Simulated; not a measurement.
# TePtSe: what a guessed cell relaxes into

The task: take a trial cell of TePtSe to zero force and stress.

Method: DFT PBE, scalar-relativistic, plane waves, PAW.

## (1) Starting point

It takes space group P-6m2 (No. 187, hexagonal). The conventional cell has a = 4.171 Å, b = 4.171 Å, c = 4.246 Å, α = 90.00°, β = 90.00°, γ = 120.00°. Te (site symmetry -6m2) has 3 Pt at 2.41 Å as nearest neighbours. Pt (site symmetry -6m2) is surrounded by 3 Te at 2.41 Å and 6 Se at 3.21 Å. Se (site symmetry -6m2) is surrounded by 6 Te at 3.21 Å and 6 Pt at 3.21 Å.

Structure file:

```cif
data_structure
_symmetry_space_group_name_H-M 'P-6m2'
_symmetry_Int_Tables_number 187
_cell_length_a 4.1709
_cell_length_b 4.1709
_cell_length_c 4.2460
_cell_angle_alpha 90.000
_cell_angle_beta 90.000
_cell_angle_gamma 120.000
_cell_volume 63.97
loop_
_atom_site_label
_atom_site_type_symbol
_atom_site_symmetry_multiplicity
_atom_site_Wyckoff_symbol
_atom_site_fract_x
_atom_site_fract_y
_atom_site_fract_z
_atom_site_occupancy
Te1 Te 1 a 0.00000 0.00000 0.00000 1
Pt1 Pt 1 c 0.33333 0.66667 0.00000 1
Se1 Se 1 f 0.66667 0.33333 0.50000 1
```

Recipe of the guess: species swapped into a database cell of TbHSe (P-6m2, No. 187), with Te on the Tb sites and Pt on the H sites. Lengths come from tabulated atomic sizes and are only a guess.

## (2) A first look at the guess

Input file input.yaml:

```yaml
crystal:
  lattice:
    - [4.17086505, 0.0, 0.0]
    - [-2.08543252, 3.61207509, 0.0]
    - [0.0, 0.0, 4.24599416]
  atoms:
    - { symbol: Te, position: [0.0, 0.0, 0.0] }
    - { symbol: Pt, position: [0.33333333, 0.66666667, 0.0] }
    - { symbol: Se, position: [0.66666667, 0.33333333, 0.5] }
basis:
  ecutwfc: 420
kpoints:
  mp_grid: { grid: [6, 6, 4] }
hamiltonian:
  xc: pbe
scf:
  occupations: { method: gaussian, width: 0.1 }
  lower_state_search: "off"
output:
  forces: true
  stress: true
  eigenvalues: true
```

The run is started by

```sh
dft run input.yaml --threads 1 --pin off --max-ram 2560MiB --backend cpu --events-out ev --progress --plain --runs-dir out
```

The log of the run, shortened:

```text
Warning: RAYON_NUM_THREADS=1 ignored (pool sized by the plan → 1); use --threads N
[...]
Pseudopotentials: kind: paw
Pseudopotential: Te, paw, valence charge 16, recommended cutoff 420 eV (normal), Te.paw
Pseudopotential: Pt, paw, valence charge 18, recommended cutoff 420 eV (normal), Pt.paw
Pseudopotential: Se, paw, valence charge 16, recommended cutoff 420 eV (normal), Se.paw
Functional definition: PBE
[...]
Crystal: 3 atoms, lattice volume = 63.968 Å³
Basis set: ecut = 420 eV, 1197 PW (Γ), exchange–correlation on 60×60×60 points (8 copies of the dense FFT grid, shifted against one another)
Bands: 30, of which v1, the nominal top of the filled ones, is band 25 counted from 1 (24 counted from 0)
[...]
SCF iter   8: F=-24970.082032 eV  HF=-24970.082032 eV  |F-HF|=1.32e-8  |Δ(HF+E_count)|=   2.40e-7  Δρ=7.45e-6  dr2=3.75e-8  ethr=2.00e-10  ⟨swp⟩=7.8  Hψ=2860  notcnv=0
[...]
SCF converged after 8 iterations
Free energy (F): -24970.082032 eV
[...]
E sigma→0 (E₀):  -24970.073599 eV
Entropy (-TS):   -0.016865 eV (-5.622 meV/atom)
Fermi energy:    14.306766 eV
[...]
--- Forces (eV/Å), atoms counted from 1 ---
  atom   1  Te    -0.00000000    -0.00000000     0.00000000
  atom   2  Pt     0.00000000     0.00000000     0.00000000
  atom   3  Se    -0.00000000     0.00000000     0.00000000
[...]
--- Stress (GPa, compression-positive) ---
       28.476266      -0.000000       0.000000
       -0.000000      28.476266      -0.000000
        0.000000      -0.000000       4.572249
  P = ⅓ Tr σ = 20.5083 GPa (205.083 kbar)
--- Band table (eV; the first three rows and the last of 21) ---
[...]
```

It took 2.1 s on 1 thread of Intel Xeon 6975P-C (Granite Rapids), shared host; peak memory 0.36 GiB.

Read-out: pressure 20.5 GPa, largest force 0.00 eV/Å, gap on this mesh none (metal). A guess like this is first relaxed loosely on the coarse mesh.

## (3) Spin check on a coarse mesh

Changes to input.yaml since step 2:

```diff
@@ -7,3 +7,3 @@
     - { symbol: Te, position: [0.0, 0.0, 0.0] }
-    - { symbol: Pt, position: [0.33333333, 0.66666667, 0.0] }
+    - { symbol: Pt, position: [0.33333333, 0.66666667, 0.0], spin: 1.0 }
     - { symbol: Se, position: [0.66666667, 0.33333333, 0.5] }
@@ -22 +22,4 @@
   eigenvalues: true
+  populations: true
+magnetization:
+  spin_polarized: true
```

The run is started by

```sh
dft run input.yaml --threads 1 --pin off --max-ram 2560MiB --backend cpu --events-out ev --progress --plain --runs-dir out
```

The log of the run, shortened:

```text
[...]
SCF converged after 16 iterations
Magnetization: 0.0000 μB (25.0000 up, 25.0000 down)
Absolute magnetization: 0.0000 μB (∫|ρ↑−ρ↓|, with the PAW one-centre terms)
Spin contamination: 0.0000 ħ² per cell (⟨S²⟩ above its minimum at these occupations)
Per-site moments (μB) at R_I (Å): [(4.866985911973909e-6, 0.9933206496202898), (8.486175404605364e-6, 0.9933206496202898), (6.1261146372086455e-6, 1.3242356180899748)]
[...]
--- Stress (GPa, compression-positive) ---
       28.476364      -0.000000       0.000000
       -0.000000      28.476364      -0.000000
        0.000000      -0.000000       4.572216
  P = ⅓ Tr σ = 20.5083 GPa (205.083 kbar)
--- Band table (eV; the first three rows and the last of 42) ---
[...]
--- Löwdin populations: 3 sites ---
  site symbol       q [e]    m [muB]
     0     Te     15.5076     0.0000
     1     Pt     17.8995     0.0000
     2     Se     16.3066     0.0000
  spilling = 0.005726 (of n_electrons = 50.000000)
```

It took 8.1 s on 1 thread of Intel Xeon 6975P-C (Granite Rapids), shared host; peak memory 0.39 GiB.

By site:

```
atom  Löwdin electrons
 Te1             15.51
 Pt2             17.90
 Se3             16.31
```

The Löwdin counts miss 0.29 of the 50 electrons, which the atomic orbitals do not span, so they are no charges.

The same cell is solved with trial moments on Pt. The largest site moment that stays is 0.00 μB and the cell's total 0.00 μB. The workflow keeps spin only above 0.25 μB on a site, so the next run goes without spin.

[end of part 1 of 3]
